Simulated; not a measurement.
# V3Sn: a trial structure relaxed, part 3 of 3

Where does V3Sn go from the start given, structure reported for this formula (P6_3/mmc, No. 194)?

DFT PBE, scalar-relativistic, plane waves, PAW.

### Step 4. The relaxation

input.yaml

```yaml
crystal:
  lattice:
    - [5.6555920696, 0.0, 0.0]
    - [-2.8277960348, 4.8978864057, 0.0]
    - [0.0, 0.0, 4.5254122321]
  atoms:
    - { symbol: V, position: [0.8514541898, 0.7029083797, 0.25] }
    - { symbol: V, position: [0.1485458102, 0.8514541898, 0.75] }
    - { symbol: V, position: [0.2970916203, 0.1485458102, 0.25] }
    - { symbol: V, position: [0.1485458102, 0.2970916203, 0.75] }
    - { symbol: V, position: [0.8514541898, 0.1485458102, 0.25] }
    - { symbol: V, position: [0.7029083797, 0.8514541898, 0.75] }
    - { symbol: Sn, position: [0.3333333333, 0.6666666667, 0.25] }
    - { symbol: Sn, position: [0.6666666667, 0.3333333333, 0.75] }
basis:
  ecutwfc: 420
kpoints:
  mp_grid: { grid: [12, 12, 8] }
hamiltonian:
  xc: pbe
scf:
  occupations: { method: gaussian, width: 0.1 }
output:
  forces: true
  stress: true
  eigenvalues: true
relax:
  adjacent_minimum: "off"
  f_tol: 0.01
  max_steps: 80
  cell: { stress_tol: 0.05 }
```

Launch:

```bash
$ dft run input.yaml --threads 1 --pin off --max-ram 2560MiB --backend cpu --events-out ev --progress --plain --runs-dir out
```

The program printed:

```text
Warning: RAYON_NUM_THREADS=1 ignored (pool sized by the plan → 1); use --threads N
Engine: dft, aarch64-unknown-linux-gnu
Pseudopotentials: kind: paw
Pseudopotential: V, paw, valence charge 13, recommended cutoff 420 eV (normal), V.paw
Pseudopotential: Sn, paw, valence charge 14, recommended cutoff 420 eV (normal), Sn.paw
Functional definition: PBE
  parameter kappa = 0.804
  parameter beta = 0.06672455060314922
  exchange = pbe_x(kappa = kappa, mu = beta*pi^2/3)
  correlation = pbe_c(beta = beta)
Crystal: 8 atoms, lattice volume = 125.356 Å³
Basis set: ecut = 420 eV, 2427 PW (Γ), exchange–correlation on 80×80×64 points (8 copies of the dense FFT grid, shifted against one another)
Bands: 64, of which v1, the nominal top of the filled ones, is band 53 counted from 1 (52 counted from 0)
Symmetry: 24 space group operations
Space group: P63/mmc (ITA 194), of the structure as read, at distance tolerance 5.0e-5 Å
k-points: 95 of 1152
Non-local potential: V, projectors of the file, l = 0: 3, l = 1: 2, l = 2: 3, l = 3: 1
Non-local potential: Sn, projectors of the file, l = 0: 2, l = 1: 2, l = 2: 2, l = 3: 2
PAW form: soft (Blöchl's): semilocal exchange-correlation on the pseudo side does not see the compensation charge
PAW one-centre angular grid: V, 590 points (default); XC on 64 Gauss nodes
PAW one-centre angular grid: Sn, 590 points (default); XC on 64 Gauss nodes
Initial density: superposition of atomic densities (neutral atoms: chi_scale 0, normalization atom), corrected by the library's trained network
Initial wavefunctions: pseudopotential atomic-orbital guess
Functional: x = pbe(κ = 0.804, μ = 0.2195149727645171), c = pbe(β = 0.06672455060314922)
SCF iter   1: F=—  HF=-29523.082171 eV  |F-HF|=—  |Δ(HF+E_count)|=         —  Δρ=4.35e-3  dr2=1.31e-2  ethr=1.77e-3  ⟨swp⟩=6.0  Hψ=20953  notcnv=0
preconditioner: auto → Kerker (q_TF=auto, 2.653 Å⁻¹)  [metal: Δε(μ)=0.001 eV  Ē_g=10.104 eV  σ=0.100 eV  W_gap=0.00  n_scr=44 (ndim 8)  ℏωp=25.3 eV  f_vac=0.000  D(μ)=10.84/eV (n_scr^D=136)]
SCF iter   2: F=—  HF=-29523.082006 eV  |F-HF|=—  |Δ(HF+E_count)|=   1.64e-4  Δρ=2.06e-3  dr2=3.39e-3  ethr=1.24e-5  ⟨swp⟩=2.0  Hψ=8673  notcnv=0
SCF iter   3: F=—  HF=-29523.082072 eV  |F-HF|=—  |Δ(HF+E_count)|=   6.55e-5  Δρ=6.34e-4  dr2=4.21e-4  ethr=3.19e-6  ⟨swp⟩=2.3  Hψ=8199  notcnv=0
SCF iter   4: F=—  HF=-29523.082038 eV  |F-HF|=—  |Δ(HF+E_count)|=   3.44e-5  Δρ=1.92e-4  dr2=4.06e-5  ethr=3.97e-7  ⟨swp⟩=2.0  Hψ=7340  notcnv=0
SCF iter   5: F=—  HF=-29523.082065 eV  |F-HF|=—  |Δ(HF+E_count)|=   2.73e-5  Δρ=4.10e-5  dr2=1.59e-6  ethr=3.83e-8  ⟨swp⟩=2.0  Hψ=7627  notcnv=0
SCF iter   6: F=-29523.082065 eV  HF=-29523.082065 eV  |F-HF|=3.38e-10  |Δ(HF+E_count)|=   2.63e-7  Δρ=1.07e-5  dr2=8.32e-8  ethr=9.43e-11  ⟨swp⟩=7.9  Hψ=25452  notcnv=0
SCF 1 converged in 6 iterations: F = -29523.082065 eV  dr2 = 8.32e-8
relax step   1: F+E_penalty+E_count = -29523.08206523 eV  Δ(F+E_penalty+E_count) = +0.000e0 eV  max|allowed force component| = 7.907e-2 eV/Å  Δτ_max = 0.0000 Å  P = -0.018 GPa  Ω = 125.356 Å³  (6 SCF iters, dr2 threshold 1.00e-7 eV, accepted)
Crystal: 8 atoms, lattice volume = 124.698 Å³
Basis set: ecut = 420 eV, 2415 PW (Γ), exchange–correlation on 80×80×64 points (8 copies of the dense FFT grid, shifted against one another)
Initial density: handed on by an earlier stage of this run
Initial wavefunctions: those handed on with the density
iter 1 solved again at ethr=5.08e-6 eV; its pass at ethr=3.10e-3 eV (dr2=5.38e-3 eV) is discarded
SCF iter   1: F=—  HF=-29523.084400 eV  |F-HF|=—  |Δ(HF+E_count)|=         —  Δρ=1.66e-3  dr2=5.21e-3  ethr=5.08e-6  ⟨swp⟩=2.4  Hψ=25678  notcnv=0
preconditioner: auto → Kerker (q_TF=auto, 2.655 Å⁻¹)  [metal: Δε(μ)=0.003 eV  Ē_g=10.133 eV  σ=0.100 eV  W_gap=0.02  n_scr=44 (ndim 8)  ℏωp=25.3 eV  f_vac=0.000  D(μ)=11.04/eV (n_scr^D=136)]
SCF iter   2: F=—  HF=-29523.083787 eV  |F-HF|=—  |Δ(HF+E_count)|=   6.13e-4  Δρ=8.66e-4  dr2=1.87e-3  ethr=4.91e-6  ⟨swp⟩=1.3  Hψ=6211  notcnv=0
SCF iter   3: F=—  HF=-29523.083416 eV  |F-HF|=—  |Δ(HF+E_count)|=   3.71e-4  Δρ=2.07e-4  dr2=1.30e-4  ethr=1.77e-6  ⟨swp⟩=2.0  Hψ=7684  notcnv=0
SCF iter   4: F=—  HF=-29523.083427 eV  |F-HF|=—  |Δ(HF+E_count)|=   1.08e-5  Δρ=7.65e-5  dr2=4.10e-6  ethr=1.22e-7  ⟨swp⟩=2.0  Hψ=7745  notcnv=0
iter 5 did not close the SCF: its close was put off for the readings that it lacked (scf_convergence_deferred on its scf_iter line)
SCF iter   5: F=-29523.083427 eV  HF=-29523.083427 eV  |F-HF|=9.16e-8  |Δ(HF+E_count)|=   1.91e-7  Δρ=1.75e-5  dr2=2.45e-7  ethr=3.87e-9  ⟨swp⟩=2.6  Hψ=9712  notcnv=0
SCF iter   6: F=-29523.083427 eV  HF=-29523.083427 eV  |F-HF|=1.02e-8  |Δ(HF+E_count)|=   1.68e-8  Δρ=5.06e-6  dr2=2.71e-8  ethr=2.31e-10  ⟨swp⟩=2.5  Hψ=23190  notcnv=0
SCF 2 converged in 6 iterations: F = -29523.083427 eV  dr2 = 2.71e-8
relax step   2: F+E_penalty+E_count = -29523.08342666 eV  Δ(F+E_penalty+E_count) = -1.361e-3 eV  max|allowed force component| = 2.235e-2 eV/Å  Δτ_max = 0.0072 Å  P = +0.493 GPa  Ω = 124.698 Å³  energy of the carried Pulay correction = +3.255e-4 eV  (6 SCF iters, dr2 threshold 3.91e-7 eV, accepted)
Crystal: 8 atoms, lattice volume = 125.175 Å³
iter 1 solved again at ethr=7.79e-7 eV; its pass at ethr=3.10e-3 eV (dr2=8.26e-4 eV) is discarded
SCF iter   1: F=—  HF=-29523.084001 eV  |F-HF|=—  |Δ(HF+E_count)|=         —  Δρ=4.43e-4  dr2=9.28e-4  ethr=7.79e-7  ⟨swp⟩=3.0  Hψ=28651  notcnv=0
preconditioner: auto → Kerker (q_TF=auto, 2.654 Å⁻¹)  [metal: Δε(μ)=0.004 eV  Ē_g=10.128 eV  σ=0.100 eV  W_gap=0.02  n_scr=44 (ndim 8)  ℏωp=25.3 eV  f_vac=0.000  D(μ)=11.09/eV (n_scr^D=136)]
SCF iter   2: F=—  HF=-29523.083900 eV  |F-HF|=—  |Δ(HF+E_count)|=   1.01e-4  Δρ=2.74e-4  dr2=3.85e-4  ethr=7.79e-7  ⟨swp⟩=1.1  Hψ=6126  notcnv=0
SCF iter   3: F=—  HF=-29523.083838 eV  |F-HF|=—  |Δ(HF+E_count)|=   6.22e-5  Δρ=5.03e-5  dr2=6.80e-6  ethr=3.63e-7  ⟨swp⟩=2.0  Hψ=7865  notcnv=0
iter 4 did not close the SCF: its close was put off for the readings that it lacked (scf_convergence_deferred on its scf_iter line)
SCF iter   4: F=-29523.083836 eV  HF=-29523.083837 eV  |F-HF|=1.88e-7  |Δ(HF+E_count)|=   1.44e-6  Δρ=2.44e-5  dr2=5.24e-7  ethr=6.42e-9  ⟨swp⟩=2.0  Hψ=7956  notcnv=0
iter 5 did not close the SCF: its close was put off for the readings that it lacked (scf_convergence_deferred on its scf_iter line)
SCF iter   5: F=-29523.083837 eV  HF=-29523.083837 eV  |F-HF|=3.15e-8  |Δ(HF+E_count)|=   2.41e-8  Δρ=6.20e-6  dr2=3.86e-8  ethr=4.94e-10  ⟨swp⟩=2.4  Hψ=10758  notcnv=0
SCF iter   6: F=-29523.083837 eV  HF=-29523.083837 eV  |F-HF|=1.47e-9  |Δ(HF+E_count)|=   1.40e-8  Δρ=1.86e-6  dr2=4.61e-9  ethr=3.65e-11  ⟨swp⟩=1.1  Hψ=15450  notcnv=0
SCF 3 converged in 6 iterations: F = -29523.083837 eV  dr2 = 4.61e-9
relax step   3: F+E_penalty+E_count = -29523.08383654 eV  Δ(F+E_penalty+E_count) = -4.099e-4 eV  max|allowed force component| = 6.967e-3 eV/Å  Δτ_max = 0.0006 Å  P = -0.126 GPa  Ω = 125.175 Å³  energy of the carried Pulay correction = +8.923e-5 eV  (6 SCF iters, dr2 threshold 8.00e-7 eV, accepted)
Crystal: 8 atoms, lattice volume = 125.097 Å³
iter 1 solved again at ethr=1.22e-7 eV; its pass at ethr=3.10e-3 eV (dr2=1.29e-4 eV) is discarded
SCF iter   1: F=—  HF=-29523.083949 eV  |F-HF|=—  |Δ(HF+E_count)|=         —  Δρ=2.17e-4  dr2=1.34e-4  ethr=1.22e-7  ⟨swp⟩=2.2  Hψ=25162  notcnv=0
preconditioner: auto → Kerker (q_TF=auto, 2.654 Å⁻¹)  [metal: Δε(μ)=0.001 eV  Ē_g=10.119 eV  σ=0.100 eV  W_gap=0.01  n_scr=44 (ndim 8)  ℏωp=25.3 eV  f_vac=0.000  D(μ)=11.10/eV (n_scr^D=136)]
SCF iter   2: F=—  HF=-29523.083932 eV  |F-HF|=—  |Δ(HF+E_count)|=   1.68e-5  Δρ=1.16e-4  dr2=5.04e-5  ethr=1.22e-7  ⟨swp⟩=1.1  Hψ=6156  notcnv=0
SCF iter   3: F=—  HF=-29523.083958 eV  |F-HF|=—  |Δ(HF+E_count)|=   2.64e-5  Δρ=2.85e-5  dr2=2.84e-6  ethr=4.76e-8  ⟨swp⟩=2.0  Hψ=7697  notcnv=0
iter 4 did not close the SCF: its close was put off for the readings that it lacked (scf_convergence_deferred on its scf_iter line)
SCF iter   4: F=-29523.083958 eV  HF=-29523.083958 eV  |F-HF|=4.04e-8  |Δ(HF+E_count)|=   6.36e-7  Δρ=1.17e-5  dr2=9.59e-8  ethr=2.68e-9  ⟨swp⟩=2.0  Hψ=7845  notcnv=0
iter 5 did not close the SCF: its close was put off for the readings that it lacked (scf_convergence_deferred on its scf_iter line)
SCF iter   5: F=-29523.083958 eV  HF=-29523.083958 eV  |F-HF|=7.82e-10  |Δ(HF+E_count)|=   7.77e-9  Δρ=2.98e-6  dr2=5.61e-9  ethr=9.05e-11  ⟨swp⟩=2.0  Hψ=10116  notcnv=0
SCF iter   6: F=-29523.083958 eV  HF=-29523.083958 eV  |F-HF|=7.28e-12  |Δ(HF+E_count)|=  3.64e-11  Δρ=7.11e-7  dr2=4.63e-10  ethr=5.29e-12  ⟨swp⟩=1.3  Hψ=16573  notcnv=0
SCF 4 converged in 6 iterations: F = -29523.083958 eV  dr2 = 4.63e-10
relax step   4: F+E_penalty+E_count = -29523.08395783 eV  Δ(F+E_penalty+E_count) = -1.213e-4 eV  max|allowed force component| = 1.640e-3 eV/Å  Δτ_max = 0.0006 Å  P = -0.006 GPa  Ω = 125.097 Å³  energy of the carried Pulay correction = +1.277e-4 eV  (6 SCF iters, dr2 threshold 1.33e-7 eV, accepted)
Initial wavefunctions: pseudopotential atomic-orbital guess (no wavefunctions were taken with the density)
iter 1 solved again at ethr=2.52e-7 eV; its pass at ethr=3.10e-3 eV (dr2=2.67e-4 eV) is discarded
SCF iter   1: F=—  HF=-29523.083800 eV  |F-HF|=—  |Δ(HF+E_count)|=         —  Δρ=4.13e-6  dr2=3.80e-9  ethr=2.52e-7  ⟨swp⟩=3.1  Hψ=35501  notcnv=0
eigensolver tolerance schedule: the retry pair's looser diagonalisation over-reported the residual by 70247.30 of it (diagonalisation noise at an unbounded share of the residual, at the tolerance the schedule requests for it); recorded, not acted on — ethr = c·dr2/N_el stays at c = 1.0e-1
preconditioner: auto → Kerker (q_TF=auto, 2.654 Å⁻¹)  [metal: Δε(μ)=0.005 eV  Ē_g=10.117 eV  σ=0.100 eV  W_gap=0.03  n_scr=44 (ndim 8)  ℏωp=25.3 eV  f_vac=0.000  D(μ)=11.08/eV (n_scr^D=136)]
SCF iter   2: F=—  HF=-29523.083831 eV  |F-HF|=—  |Δ(HF+E_count)|=   3.12e-5  Δρ=2.12e-6  dr2=1.47e-9  ethr=3.58e-12  ⟨swp⟩=3.9  Hψ=13843  notcnv=0
SCF iter   3: F=—  HF=-29523.083831 eV  |F-HF|=—  |Δ(HF+E_count)|=  8.51e-10  Δρ=9.83e-7  dr2=3.33e-10  ethr=1.39e-12  ⟨swp⟩=1.4  Hψ=6158  notcnv=0
iter 4 did not close the SCF: its close was put off for the readings that it lacked (scf_convergence_deferred on its scf_iter line)
SCF iter   4: F=-29523.083831 eV  HF=-29523.083831 eV  |F-HF|=7.28e-12  |Δ(HF+E_count)|=  2.04e-10  Δρ=9.53e-8  dr2=1.14e-11  ethr=1.00e-12  ⟨swp⟩=2.1  Hψ=6796  notcnv=0
iter 5 did not close the SCF: its close was put off for the readings that it lacked (scf_convergence_deferred on its scf_iter line)
SCF iter   5: F=-29523.083831 eV  HF=-29523.083831 eV  |F-HF|=1.09e-11  |Δ(HF+E_count)|=  7.28e-12  Δρ=4.52e-8  dr2=3.15e-12  ethr=1.00e-12  ⟨swp⟩=1.0  Hψ=6080  notcnv=0
iter 6 did not close the SCF: its close was put off for the readings that it lacked (scf_convergence_deferred on its scf_iter line)
SCF iter   6: F=-29523.083831 eV  HF=-29523.083831 eV  |F-HF|=3.64e-12  |Δ(HF+E_count)|=  7.28e-12  Δρ=1.26e-8  dr2=8.82e-14  ethr=1.00e-12  ⟨swp⟩=1.0  Hψ=6080  notcnv=0
iter 7 did not close the SCF: its close was put off for the readings that it lacked (scf_convergence_deferred on its scf_iter line)
SCF iter   7: F=-29523.083831 eV  HF=-29523.083831 eV  |F-HF|=1.09e-11  |Δ(HF+E_count)|=  3.64e-12  Δρ=2.91e-9  dr2=8.22e-15  ethr=1.00e-12  ⟨swp⟩=1.0  Hψ=6080  notcnv=0
SCF iter   8: F=-29523.083831 eV  HF=-29523.083831 eV  |F-HF|=7.28e-12  |Δ(HF+E_count)|=    0.00e0  Δρ=9.27e-10  dr2=1.42e-15  ethr=1.00e-12  ⟨swp⟩=1.0  Hψ=12568  notcnv=0
SCF 5 converged in 8 iterations: F = -29523.083831 eV  dr2 = 1.42e-15
relax step   5: F+E_penalty+E_count = -29523.08383099 eV  Δ(F+E_penalty+E_count) = +1.268e-4 eV  max|allowed force component| = 1.654e-3 eV/Å  Δτ_max = 0.0000 Å  P = -0.006 GPa  Ω = 125.097 Å³  stress off target by 2.76e-2 GPa  SCF on the basis re-selected at this cell (its energy is not comparable with the rows above)  (8 SCF iters)
basis re-selected at this cell: Δ(F+E_penalty+E_count) = +1.268e-4 eV, ΔP = +0.000 GPa vs the last step (what re-selecting the basis moved, of the pressure what is left beyond the Pulay correction that the steps carried, after the strain that the cell walked since its last selection, with what the two solves' SCF thresholds leave and, on support functions, any second-order correction that the steps lacked; it is no measure of the basis error at this ecutwfc). This SCF's stress stands 2.76e-2 GPa from its target on what of the cell is left free (relax.cell.stress_tol is 5.00e-2 GPa) and its largest allowed force component is 1.65e-3 eV/Å (relax.f_tol is 1.00e-2 eV/Å): within both
SCF converged after 8 iterations
Free energy (F): -29523.083831 eV
Harris-Foulkes:  -29523.083831 eV  (|F-HF|=7.28e-12)
Internal energy: -29523.028413 eV  (E = F + TS)
E sigma→0 (E₀):  -29523.056122 eV
Entropy (-TS):   -0.055418 eV (-6.927 meV/atom)
Fermi energy:    15.751624 eV
--- Per-component energies (eV) ---
  E_band       = -967.244590
  E_kinetic    = 2396.102684
  E_local      = -7116.575200  (includes V_loc(G=0)·N_el)
  E_nonlocal   = -331.332469
  E_hartree    = 3591.531444
  E_xc         = -1547.188468
  E_vxc        = -1184.472633  (∫ρ·V_xc dr)
  E_paw        = -14959.673596  (= ΣΔE_a)
  E_vpaw       = -1914.031460  (= ΣTr[D̂ρ^β])
  E_aug_tail   = 0.001599  (compensation charges beyond the density's cutoff)
  E_ewald      = -11555.894408
  E_smearing   = -0.055418  (= −TS)
  E_closure    = -0.000000  (closes the sum)
  Σ components = -29523.083831   (vs F -29523.083831, Δ=0.00e0)
--- Forces (eV/Å), atoms counted from 1 ---
  atom   1  V     -0.00000000    -0.00165387    -0.00000000
  atom   2  V      0.00143230    -0.00082694     0.00000000
  atom   3  V      0.00143230     0.00082694     0.00000000
  atom   4  V      0.00000000     0.00165387     0.00000000
  atom   5  V     -0.00143230     0.00082694     0.00000000
  atom   6  V     -0.00143230    -0.00082694    -0.00000000
  atom   7  Sn     0.00000000     0.00000000     0.00000000
  atom   8  Sn     0.00000000    -0.00000000    -0.00000000
  max |Σ_I F_I| component: 3.23e-17 eV/Å
--- Stress (GPa, compression-positive) ---
        0.004490       0.000000      -0.000000
        0.000000       0.004490      -0.000000
       -0.000000      -0.000000      -0.027558
  P = ⅓ Tr σ = -0.0062 GPa (-0.062 kbar)
--- Band table (eV; the first three rows and the last of 95) ---
  k-point 0: bands = ["-48.1888", "-48.0762", "-48.0705", "-48.0705", "-48.0155", "-48.0155", "-22.2984", "-22.2693", "-22.1687", "-22.1591", "-22.1591", "-22.1089", "-22.1089", "-22.0410", "-22.0410", "-21.9415", "-21.7772", "-21.7520", "-21.7520", "-21.6861", "-21.6861", "-21.6725", "-21.6725", "-21.6702", "-5.1947", "-5.1947", "-5.1853", "-5.1843", "-5.1843", "-5.1752", "-5.1752", "-5.1686", "-5.1411", "-5.1411", "5.8471", "8.4716", "12.4607", "12.4607", "12.4642", "12.9573", "12.9573", "13.0708", "13.5172", "14.0386", "14.0386", "14.4420", "14.4946", "14.4946", "14.6167", "14.8544", "15.6828", "15.7096", "15.7096", "15.8454", "15.8454", "17.1251", "17.1251", "17.1899", "17.1899", "17.3680", "17.3680", "17.5117", "17.6928", "17.7392"]
  k-point 1: bands = ["-48.1846", "-48.0805", "-48.0684", "-48.0684", "-48.0176", "-48.0176", "-22.2964", "-22.2669", "-22.1854", "-22.1854", "-22.1537", "-22.1229", "-22.1229", "-22.0012", "-22.0012", "-21.9353", "-21.7836", "-21.7511", "-21.7511", "-21.6906", "-21.6851", "-21.6851", "-21.6734", "-21.6734", "-5.1949", "-5.1949", "-5.1885", "-5.1885", "-5.1835", "-5.1705", "-5.1705", "-5.1681", "-5.1421", "-5.1421", "5.9560", "8.4087", "12.4698", "12.5052", "12.5052", "12.8059", "13.0506", "13.0506", "13.2577", "14.0926", "14.0926", "14.4052", "14.4052", "14.5248", "14.5934", "15.2337", "15.6223", "15.6223", "15.7716", "15.8085", "15.8085", "17.0292", "17.0292", "17.1533", "17.1533", "17.3728", "17.4314", "17.4314", "17.6672", "17.6894"]
  k-point 2: bands = ["-48.1724", "-48.0928", "-48.0624", "-48.0624", "-48.0236", "-48.0236", "-22.2909", "-22.2650", "-22.2193", "-22.2193", "-22.1572", "-22.1572", "-22.1060", "-21.9289", "-21.9289", "-21.9177", "-21.8016", "-21.7530", "-21.7530", "-21.7482", "-21.6836", "-21.6836", "-21.6758", "-21.6758", "-5.1957", "-5.1957", "-5.1937", "-5.1937", "-5.1790", "-5.1670", "-5.1635", "-5.1635", "-5.1446", "-5.1446", "6.2698", "8.2052", "12.1400", "12.2998", "12.6425", "12.6425", "13.3005", "13.3005", "13.3051", "14.1681", "14.1681", "14.2457", "14.2457", "14.5205", "14.7783", "15.4157", "15.4157", "15.5896", "15.5896", "15.6821", "16.0320", "17.0193", "17.0193", "17.0484", "17.0484", "17.0672", "17.4522", "17.4522", "17.5817", "17.7108"]
  k-point 94: bands = ["-48.1259", "-48.1259", "-48.0499", "-48.0499", "-48.0430", "-48.0430", "-22.2236", "-22.2236", "-22.2133", "-22.2133", "-22.2025", "-22.2025", "-21.9165", "-21.9165", "-21.8843", "-21.8843", "-21.8022", "-21.8022", "-21.8002", "-21.8002", "-21.7439", "-21.7439", "-21.7044", "-21.7044", "-5.1857", "-5.1857", "-5.1775", "-5.1775", "-5.1649", "-5.1649", "-5.1583", "-5.1583", "-5.1557", "-5.1557", "7.9790", "7.9790", "10.8825", "10.8825", "11.9452", "11.9452", "13.1604", "13.1604", "13.8632", "13.8632", "14.3285", "14.3285", "14.7415", "14.7415", "14.9989", "14.9989", "15.2539", "15.2539", "15.9536", "15.9536", "15.9620", "15.9620", "17.3064", "17.3064", "17.3106", "17.3106", "17.4986", "17.4986", "17.6049", "17.6049"]
--- Relaxed structure (4 steps of the walk, 4 accepted, 1 SCFs on fresh bases) ---
  F+E_penalty+E_count = -29523.08383099 eV   max|allowed force component| = 1.654e-3 eV/Å   (the final SCF, on the basis selected at the relaxed cell)
  cell:  # Å, volume = 125.0974 Å³
    - [5.6502524007428905, 0.0, 0.0]
    - [-2.8251262003714452, 4.893262116837357, 0.0]
    - [0.0, 0.0, 4.524619854803523]
  atoms:
    - { symbol: V, position: [0.8507086915713404, 0.7014173831426807, 0.25000000000000006] }
    - { symbol: V, position: [0.1492913084286595, 0.8507086915713402, 0.75] }
    - { symbol: V, position: [0.29858261685731935, 0.14929130842865967, 0.25000000000000006] }
    - { symbol: V, position: [0.14929130842865965, 0.29858261685731935, 0.75] }
    - { symbol: V, position: [0.8507086915713402, 0.14929130842865967, 0.25000000000000006] }
    - { symbol: V, position: [0.7014173831426807, 0.8507086915713402, 0.75] }
    - { symbol: Sn, position: [0.3333333333333333, 0.6666666666666667, 0.25000000000000006] }
    - { symbol: Sn, position: [0.6666666666666667, 0.3333333333333333, 0.75] }
```

Run time: 4.3 min. Hardware: 1 thread of Arm Neoverse V2, shared host; peak memory 0.79 GiB.

Relaxation path:

| step | energy from step 1 (eV/cell) | largest force component (eV/Å) | pressure (GPa) | volume (Å³) |
| --- | --- | --- | --- | --- |
| 1 | 0.0000 | 0.0791 | -0.02 | 125.36 |
| 2 | -0.0014 | 0.0223 | 0.49 | 124.70 |
| 3 | -0.0018 | 0.0070 | -0.13 | 125.18 |
| 4 | -0.0019 | 0.0016 | -0.01 | 125.10 |
| 5 | -0.0018 | 0.0017 | -0.01 | 125.10 |

Step 1 is the start. Step 5 repeats the geometry before it on a plane-wave basis chosen anew for that cell, so its energy need not be comparable with the rows above.

|  | before | after | change |
| --- | --- | --- | --- |
| a (Å) | 5.656 | 5.650 | -0.1 % |
| b (Å) | 5.656 | 5.650 | -0.1 % |
| c (Å) | 4.525 | 4.525 | 0.0 % |
| volume (Å³/atom) | 15.67 | 15.64 | -0.2 % |
| shortest distance (Å) | 2.520 | 2.531 | +0.4 % |
| space group (0.01 Å) | P6_3/mmc | P6_3/mmc | same |

The run keeps the 24 symmetry operations of the start, so it could not have lowered the symmetry.

### Step 5. Results

What follows sums up all 3 parts. Changes of volume or cell count from the first structure of part 1.

Formation energies count from the elements, computed with the same settings in runs not shown here.

```
                          quantity                                                                       value
                              cell  a = 5.650 Å, b = 5.650 Å, c = 4.525 Å, α = 90.00°, β = 90.00°, γ = 120.00°
                       space group                                                          P6_3/mmc (No. 194)
                            volume                                                               15.64 Å³/atom
                   gap on the mesh                                                                none (metal)
formation energy from the elements                                                              -0.020 eV/atom
```

**Reading.** The space group stayed P6_3/mmc, and from the first guess the volume went from 15.99 to 15.64 Å³/atom. With -0.02 eV/atom it lies under the elements, which doesn't yet make it stable against other compounds of them.
